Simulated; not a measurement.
# N on W (Tungsten) (100)

The task, for W (Tungsten): cut and relax a (100) slab, then compare the adsorption sites of N.

Method: DFT PBE, scalar-relativistic, plane waves, PAW.

### Step 1. The structure to begin with

It takes space group Im-3m (No. 229, cubic). The conventional cell has a = 3.184 Å, b = 3.184 Å, c = 3.184 Å, α = 90.00°, β = 90.00°, γ = 90.00°. W (site symmetry m-3m) has 8 W at 2.76 Å as nearest neighbours.

As a file:

```cif
data_structure
_symmetry_space_group_name_H-M 'Im-3m'
_symmetry_Int_Tables_number 229
_cell_length_a 3.1836
_cell_length_b 3.1836
_cell_length_c 3.1836
_cell_angle_alpha 90.000
_cell_angle_beta 90.000
_cell_angle_gamma 90.000
_cell_volume 32.27
loop_
_atom_site_label
_atom_site_type_symbol
_atom_site_symmetry_multiplicity
_atom_site_Wyckoff_symbol
_atom_site_fract_x
_atom_site_fract_y
_atom_site_fract_z
_atom_site_occupancy
W1 W 2 a 0.00000 0.00000 0.00000 1
```

This cell was relaxed beforehand with the same method: volume 16.13 Å³/atom, gap on the mesh none (metal).

### Step 2. Cutting the slab

Miller indices refer to the conventional cell of the relaxed bulk, Im-3m (No. 229): a = 3.184 Å, b = 3.184 Å, c = 3.184 Å, α = 90.00°, β = 90.00°, γ = 90.00°.

A (100) slab, 6.4 Å thick as cut, with 17 Å of vacuum; its outer planes are W (top) and W (bottom).

The slab as cut. Layers, bottom to top:

```csv
plane,atoms per cell,height over the lowest (Å)
1,W2,0.00
2,W2,1.59
3,W2,3.18
4,W2,4.78
5,W2,6.37
```

### Step 3. The clean surface, relaxed

input.yaml reads:

```yaml
crystal:
  lattice:
    - [4.5022272037, 0.0, 0.0]
    - [0.0, 4.5022272037, 0.0]
    - [0.0, 0.0, 23.3671107724]
  atoms:
    - { symbol: W, position: [0.0, 0.5, 0.3637591349] }
    - { symbol: W, position: [0.5, 0.0, 0.3637591349] }
    - { symbol: W, position: [0.0, 0.0, 0.4318795675] }
    - { symbol: W, position: [0.5, 0.5, 0.4318795675] }
    - { symbol: W, position: [0.0, 0.5, 0.5] }
    - { symbol: W, position: [0.5, 0.0, 0.5] }
    - { symbol: W, position: [0.0, 0.0, 0.5681204325] }
    - { symbol: W, position: [0.5, 0.5, 0.5681204325] }
    - { symbol: W, position: [0.0, 0.5, 0.6362408651] }
    - { symbol: W, position: [0.5, 0.0, 0.6362408651] }
basis:
  ecutwfc: 420
kpoints:
  mp_grid: { grid: [7, 7, 1] }
hamiltonian:
  xc: pbe
scf:
  occupations: { method: gaussian, width: 0.1 }
output:
  forces: true
  eigenvalues: true
  write_density: true
  write_potential: true
  elf: true
  volumetric_format: npy
relax:
  adjacent_minimum: "off"
  f_tol: 0.03
  max_steps: 70
  constraints: [{ sites: [0, 1, 2, 3] }]
efield:
  axis: 3
  dipole_correction: true
```

Started as:

```sh
> dft run input.yaml --threads 2 --pin off --max-ram 5120MiB --backend cpu --events-out ev --progress --plain --runs-dir out
```

Standard output:

```text
Warning: RAYON_NUM_THREADS=2 ignored (pool sized by the plan → 2); use --threads N
Engine: dft, x86_64-unknown-linux-gnu
Pseudopotentials: kind: paw
Pseudopotential: W, paw, valence charge 14, recommended cutoff 420 eV (normal), W.paw
Functional definition: PBE
  parameter kappa = 0.804
  parameter beta = 0.06672455060314922
  exchange = pbe_x(kappa = kappa, mu = beta*pi^2/3)
  correlation = pbe_c(beta = beta)
Crystal: 10 atoms, lattice volume = 473.652 Å³
Basis set: ecut = 420 eV, 9319 PW (Γ), exchange–correlation on 64×64×320 points (8 copies of the dense FFT grid, shifted against one another)
Bands: 84, of which v1, the nominal top of the filled ones, is band 70 counted from 1 (69 counted from 0)
Symmetry: 16 space group operations
k-points: 10 of 49
Non-local potential: W, projectors of the file, l = 0: 3, l = 1: 2, l = 2: 2, l = 3: 1
PAW form: soft (Blöchl's): semilocal exchange-correlation on the pseudo side does not see the compensation charge
PAW one-centre angular grid: W, 590 points (default); XC on 64 Gauss nodes
Initial density: superposition of atomic densities (neutral atoms: chi_scale 0, normalization atom), corrected by the library's trained network
Initial wavefunctions: pseudopotential atomic-orbital guess
Functional: x = pbe(κ = 0.804, μ = 0.2195149727645171), c = pbe(β = 0.06672455060314922)
SCF iter   1: F=—  HF=-103837.404402 eV  |F-HF|=—  |Δ(HF+E_count)|=         —  Δρ=5.69e-3  dr2=4.22e-1  ethr=1.77e-3  p=0.000 e·Å  D=5.81e-14 V/Å  ΔV_dip=-0.00 eV  dr2_dipole=1.20e-6  V_vac-E_F(+/−)=4.35/4.35 eV  ⟨swp⟩=8.9  Hψ=4018  notcnv=0
efield: sawtooth ramp at fractional position 0.9500 (placed from the atoms, in the widest stretch of the axis that holds none; the zero of the levels goes with the place), width 0.1000; the density the first Hamiltonian is built on has a dipole p = 0.000 e·Å; the dipole correction subtracts the counter field D = 5.81e-14 V/Å, which shifts the + side's vacuum level by -0.00 eV against the − side's; the planar-averaged density in the ramp window peaks in size at 3.9e-5 e/Å³
preconditioner: auto → LDOS  [metal: Δε(μ)=0.016 eV  Ē_g=4.099 eV  σ=0.100 eV  W_gap=0.09  n_scr=96 (ndim 8)  ℏωp=13.2 eV  f_vac=0.561  D(μ)=15.47/eV (n_scr^D=122)  β→1.0]
SCF iter   2: F=—  HF=-103837.369348 eV  |F-HF|=—  |Δ(HF+E_count)|=   3.51e-2  Δρ=3.51e-3  dr2=1.36e-1  ethr=3.01e-4  p=0.000 e·Å  D=7.31e-6 V/Å  ΔV_dip=-0.00 eV  dr2_dipole=5.73e-7  V_vac-E_F(+/−)=4.26/4.26 eV  ⟨swp⟩=2.5  Hψ=1362  notcnv=0  defer=55
SCF iter   3: F=—  HF=-103837.358916 eV  |F-HF|=—  |Δ(HF+E_count)|=   1.04e-2  Δρ=9.76e-4  dr2=1.17e-2  ethr=9.71e-5  p=0.000 e·Å  D=2.67e-6 V/Å  ΔV_dip=-0.00 eV  dr2_dipole=2.01e-7  V_vac-E_F(+/−)=4.25/4.25 eV  ⟨swp⟩=2.0  Hψ=1135  notcnv=0  defer=55
SCF iter   4: F=—  HF=-103837.358658 eV  |F-HF|=—  |Δ(HF+E_count)|=   2.58e-4  Δρ=3.03e-4  dr2=8.32e-4  ethr=8.35e-6  p=0.000 e·Å  D=4.54e-7 V/Å  ΔV_dip=-0.00 eV  dr2_dipole=1.50e-9  V_vac-E_F(+/−)=4.22/4.22 eV  ⟨swp⟩=2.2  Hψ=1140  notcnv=0  defer=34
SCF iter   5: F=—  HF=-103837.358681 eV  |F-HF|=—  |Δ(HF+E_count)|=   2.33e-5  Δρ=1.24e-4  dr2=8.68e-5  ethr=5.94e-7  p=0.000 e·Å  D=2.47e-7 V/Å  ΔV_dip=-0.00 eV  dr2_dipole=7.96e-10  V_vac-E_F(+/−)=4.21/4.21 eV  ⟨swp⟩=3.1  Hψ=1192  notcnv=0  defer=34
SCF iter   6: F=-103837.358762 eV  HF=-103837.358762 eV  |F-HF|=2.42e-7  |Δ(HF+E_count)|=   8.11e-5  Δρ=4.07e-5  dr2=1.31e-5  ethr=1.61e-8  p=0.000 e·Å  D=1.34e-7 V/Å  ΔV_dip=-0.00 eV  dr2_dipole=3.83e-10  V_vac-E_F(+/−)=4.20/4.20 eV  ⟨swp⟩=27.9  Hψ=10365  notcnv=0
SCF 1 converged in 6 iterations: F = -103837.358762 eV  dr2 = 1.31e-5
relax step   1: F+E_penalty+E_count = -103837.35876176 eV  Δ(F+E_penalty+E_count) = +0.000e0 eV  max|allowed force component| = 1.716e0 eV/Å  Δτ_max = 0.0000 Å  (6 SCF iters, dr2 threshold 2.25e-5 eV, accepted)
[... 11 lines left out ...]
relax step   2: F+E_penalty+E_count = -103837.43002021 eV  Δ(F+E_penalty+E_count) = -7.126e-2 eV  max|allowed force component| = 1.839e0 eV/Å  Δτ_max = 0.1971 Å  (6 SCF iters, dr2 threshold 1.00e-4 eV, accepted)
[... 9 lines left out ...]
relax step   3: F+E_penalty+E_count = -103837.67941633 eV  Δ(F+E_penalty+E_count) = -2.494e-1 eV  max|allowed force component| = 2.670e-1 eV/Å  Δτ_max = 0.1491 Å  (6 SCF iters, dr2 threshold 1.00e-4 eV, accepted)
[... 12 lines left out ...]
relax step   4: F+E_penalty+E_count = -103837.70082070 eV  Δ(F+E_penalty+E_count) = -2.140e-2 eV  max|allowed force component| = 1.244e-1 eV/Å  Δτ_max = 0.0821 Å  (8 SCF iters, dr2 threshold 4.45e-6 eV, accepted)
[... 9 lines left out ...]
relax step   5: F+E_penalty+E_count = -103837.70377000 eV  Δ(F+E_penalty+E_count) = -2.949e-3 eV  max|allowed force component| = 6.538e-3 eV/Å  Δτ_max = 0.0207 Å  (6 SCF iters, dr2 threshold 9.67e-7 eV, accepted)
[... 7 lines left out ...]
relax step   6: F+E_penalty+E_count = -103837.70377012 eV  Δ(F+E_penalty+E_count) = -1.183e-7 eV  max|allowed force component| = 6.476e-3 eV/Å  Δτ_max = 0.0000 Å  (3 SCF iters, accepted)
WARN: The output density's exchange-correlation potential varies sharply where the density is thin. Do not read a vacuum level from v_tot or v_xc, or from such a field of the output density. On a cell that repeats whose density bears no net charge and no dipole along the vacuum's axis use v_es (v_loc + v_h of the components); under efield.dipole_correction with no amplitude use v_es + v_field, which holds any external_charges[].barrier, or the levels of the report's work_function block, which leave it out; under a non-zero efield.amplitude the vacuum is tilted and has no level; on a cell that repeats and bears such a dipole with no correction it is tilted too, and efield.dipole_correction with no amplitude gives each side of its ramp a level where efield: is served; in a cell that repeats whose density bears a net charge (total_charge, or a fill off its count) it is curved and has none; of a slab under crystal.periodic whose density bears no net charge use v_es, which has a level on each side, short of where the two are joined; of another it falls or rises all the way out and has none; of a slab beside external_charges read slab_vacuum_level instead, which it has where they leave it neutral. The grid or the basis barely resolves most such structure, and the values can differ between equally converged runs; as a rule a tighter scf.convergence.dr2_threshold does not remove it. Where the density itself ripples (under the LDA too) a higher basis.ecutwfc lessens it. The files hold the spikes' plane waves up to the density's cutoff. Files: v_tot_of_output_density and the like, and their columns of v_z.tsv (output.write_potential); v_xc_of_output_density and the like, and their columns of v_comp_z.tsv (output.write_potential_components). Measured: with its Gaussian average of σ = 0.25 Å subtracted twice, the exchange-correlation potential is over 0.1 eV at 286 of the grid points where the equally averaged density (valence and model cores) is under 1e-3 e/Å³, and 0.587 eV at the most among them, at an averaged density of 2.0e-8 e/Å³. The input density's (outcome.potential() and, of a run that writes arrays, v_tot and v_xc) is over 0.1 eV, so measured, at 16 points of its own thin density, 0.143 eV at the most. See output.write_potential in the manual, Limitations
SCF converged after 3 iterations
Free energy (F): -103837.703770 eV
Harris-Foulkes:  -103837.703770 eV  (|F-HF|=7.33e-9)
Internal energy: -103837.631648 eV  (E = F + TS)
E sigma→0 (E₀):  -103837.667709 eV
Entropy (-TS):   -0.072122 eV (-7.212 meV/atom)
Fermi energy:    4.874433 eV
Dipole field:    D = 0.005093 V/Å  (p = 0.013332 e·Å, saw-weighted, corrected)
Work function:   Φ+ = 4.1038 eV   Φ− = 4.2228 eV
Levels:          The Fermi level and band energies are counted from a zero that moves with the ramp; work functions are not
--- Per-component energies (eV) ---
  E_band       = -3256.898150
  E_kinetic    = 4474.238205
  E_local      = -158070.796858  (includes V_loc(G=0)·N_el)
  E_nonlocal   = 15.697938
  E_hartree    = 76970.325433
  E_xc         = -2653.318668
  E_vxc        = -2366.684674  (∫ρ·V_xc dr)
  E_paw        = -85625.555619  (= ΣΔE_a)
  E_vpaw       = -1250.059680  (= ΣTr[D̂ρ^β])
  E_aug_tail   = -0.000596  (compensation charges beyond the density's cutoff)
  E_efield     = 0.000034  (sawtooth field / dipole correction)
  E_vefield    = 0.025013  (∫n·V_field dr)
  E_ewald      = 61051.778483
  E_smearing   = -0.072122  (= −TS)
  E_closure    = -0.000000  (closes the sum)
  Σ components = -103837.703770   (vs F -103837.703770, Δ=0.00e0)
--- Forces (eV/Å), atoms counted from 1 ---
  atom   1  W     -0.00000000    -0.00000000     1.41432558
  atom   2  W     -0.00000000    -0.00000000     1.41432558
  atom   3  W     -0.00000000    -0.00000000    -1.40958976
  atom   4  W     -0.00000000    -0.00000000    -1.40958976
  atom   5  W      0.00000000     0.00000000    -0.00030545
  atom   6  W      0.00000000     0.00000000    -0.00030545
  atom   7  W      0.00000000    -0.00000000     0.00193206
  atom   8  W      0.00000000    -0.00000000     0.00193206
  atom   9  W      0.00000000    -0.00000000    -0.00647624
  atom  10  W      0.00000000     0.00000000    -0.00647624
  max |Σ_I F_I| component: 2.28e-4 eV/Å
--- Band table (eV; the first three rows and the last of 10) ---
  k-point 0: bands = ["-69.2156", "-69.1742", "-69.1220", "-69.0925", "-68.9709", "-68.9573", "-68.9409", "-68.8824", "-68.8592", "-68.7970", "-33.9571", "-33.9571", "-33.6778", "-33.6778", "-33.6558", "-33.6125", "-33.6125", "-33.5630", "-33.5091", "-33.4434", "-33.3904", "-33.3904", "-33.3893", "-33.3788", "-33.3788", "-33.2116", "-33.2016", "-33.2016", "-33.1964", "-33.0855", "-33.0732", "-32.9612", "-32.9612", "-32.8916", "-32.8916", "-32.8289", "-32.7116", "-32.7116", "-32.6797", "-32.6797", "-3.9056", "-2.0601", "-0.6281", "-0.4743", "-0.4062", "-0.3092", "0.1998", "0.6196", "0.9023", "0.9612", "1.4854", "1.4854", "1.5962", "1.9542", "1.9542", "2.4585", "2.5359", "2.6634", "2.6634", "3.7752", "3.7752", "3.8704", "3.8704", "3.9361", "4.2136", "4.2136", "4.5300", "4.6687", "4.8695", "4.8833", "4.9326", "4.9326", "6.4895", "6.4895", "6.5700", "6.5700", "6.5885", "6.5987", "6.6100", "6.7502", "7.1727", "7.1727", "7.3371", "7.4824"]
[... 3 lines left out ...]
--- Relaxed structure (6 steps of the walk, 6 accepted, 0 SCFs on fresh bases) ---
  F+E_penalty+E_count = -103837.70377012 eV   max|allowed force component| = 6.476e-3 eV/Å
  atoms:
    - { symbol: W, position: [0.0, 0.5, 0.3637591349] }
    - { symbol: W, position: [0.5, 0.0, 0.3637591349] }
    - { symbol: W, position: [0.0, 0.0, 0.43187956750000006] }
    - { symbol: W, position: [0.5, 0.5, 0.43187956750000006] }
    - { symbol: W, position: [-5.270293500172154e-34, 0.5, 0.4986462837880825] }
    - { symbol: W, position: [0.5, -3.1080361161446444e-35, 0.4986462837880825] }
    - { symbol: W, position: [-1.1509759552690489e-33, -1.416997111016483e-34, 0.5690992121487986] }
    - { symbol: W, position: [0.5, 0.5, 0.5690992121487986] }
    - { symbol: W, position: [-6.042289567730663e-34, 0.5, 0.629129909454688] }
    - { symbol: W, position: [0.5, 3.2483990375189182e-34, 0.629129909454688] }
```

Wall time 72 s (2 threads of Intel Xeon 6975P-C (Granite Rapids), shared host); peak memory 0.95 GiB.

The steps of the relaxation:

```
step  energy from step 1 (eV/cell)  largest force component (eV/Å)
   1                        0.0000                          1.7165
   2                       -0.0713                          1.8387
   3                       -0.3207                          0.2670
   4                       -0.3421                          0.1244
   5                       -0.3450                          0.0065
   6                       -0.3450                          0.0065
```

Step 1 is the start.

A dipole layer in the vacuum cancels the field that periodic copies would set up if the slab's two faces differ.

Atoms 1, 2, 3, 4 (counted from 1; the input counts from 0) are held at their places.

Read from this run: work function 4.10 eV (top face), 4.22 eV (bottom face); dipole along +c 0.013 e·Å per cell.

Plane-averaged electrostatic potential energy of an electron across the slab, counted from the Fermi level:

z (Å), V (eV) and a bar:
```
     2.63       4.22 ##############################
     2.92       4.22 ##############################
     3.21       4.22 ##############################
     3.80       4.22 ##############################
     4.09       4.22 ##############################
     4.38       4.22 ##############################
     4.67       4.21 ##############################
     5.26       4.19 ##############################
     5.55       4.16 ##############################
     5.84       4.10 ##############################
     6.13       3.99 ##############################
     6.72       3.38 #############################
     7.01       2.63 ############################
     7.30       1.21 #########################
     7.59      -1.64 #####################
     8.18     -12.04 #####
     8.47     -14.55 #
     8.76     -13.46 ###
     9.05     -10.22 ########
     9.64     -11.51 ######
     9.93     -14.57 #
    10.22     -14.92 
    10.52     -12.41 ####
    11.10     -11.02 ######
    11.39     -14.03 ##
    11.68     -15.14 
    11.98     -13.14 ###
    12.56      -8.61 ##########
    12.85     -11.67 #####
    13.14     -14.74 #
    13.44     -15.18 
    14.02     -12.27 ####
    14.31     -13.49 ###
    14.60     -14.94 
    14.90     -13.60 ##
    15.48      -3.63 ##################
    15.77       0.25 ########################
    16.06       2.08 ###########################
    16.36       3.04 ############################
    16.94       3.81 #############################
    17.23       3.95 ##############################
    17.53       4.02 ##############################
    17.82       4.06 ##############################
    18.40       4.09 ##############################
    18.69       4.10 ##############################
    18.99       4.10 ##############################
    19.28       4.10 ##############################
    19.86       4.10 ##############################
    20.15       4.10 ##############################
    20.45       4.10 ##############################
```

Density in a lattice plane of the grid's cell (edges 4.50 and 23.37 Å, at 0.000 of the third edge), which holds W.

Ten even steps from '0' (0.00 e/Å³) to '9' (5.22 e/Å³):
```
000000
000000
000000
000000
000000
000000
002920
411511
920002
004740
920002
411211
003930
000000
000000
000000
000000
000000
000000
000000
```
Columns run along the first of these edges and rows up along the second, over one cell in 6 and 20 even steps from the bottom left corner. Atoms in the plane (fractional): W at (0.50, 0.36), W at (0.00, 0.43), W at (0.50, 0.50), W at (1.00, 0.57), W at (0.50, 0.63).

ELF in the same plane.

Values, 12 rows by 6 columns:
```
0.00 0.00 0.00 0.00 0.00 0.00
0.00 0.00 0.00 0.00 0.00 0.00
0.06 0.05 0.03 0.02 0.03 0.05
0.35 0.30 0.22 0.45 0.22 0.30
0.39 0.52 0.39 0.22 0.39 0.52
0.33 0.43 0.58 0.05 0.58 0.43
0.43 0.52 0.41 0.26 0.41 0.52
0.32 0.27 0.32 0.65 0.32 0.27
0.07 0.07 0.05 0.03 0.05 0.07
0.00 0.00 0.00 0.00 0.00 0.00
0.00 0.00 0.00 0.00 0.00 0.00
0.00 0.00 0.00 0.00 0.00 0.00
```
Columns run along the first of these edges and rows up along the second, over one cell in 6 and 12 even steps from the bottom left corner. Atoms in the plane (fractional): W at (0.50, 0.36), W at (0.00, 0.43), W at (0.50, 0.50), W at (1.00, 0.57), W at (0.50, 0.63).

Both are smooth fields of the valence electrons: close to the nuclei they are not physical.

Outside the cores ELF peaks at 0.51 between the atoms, 1.7 Å from W; 0.50 on the W–W line, 1.7 Å from W.

(Part 1 of 4 ends here.)
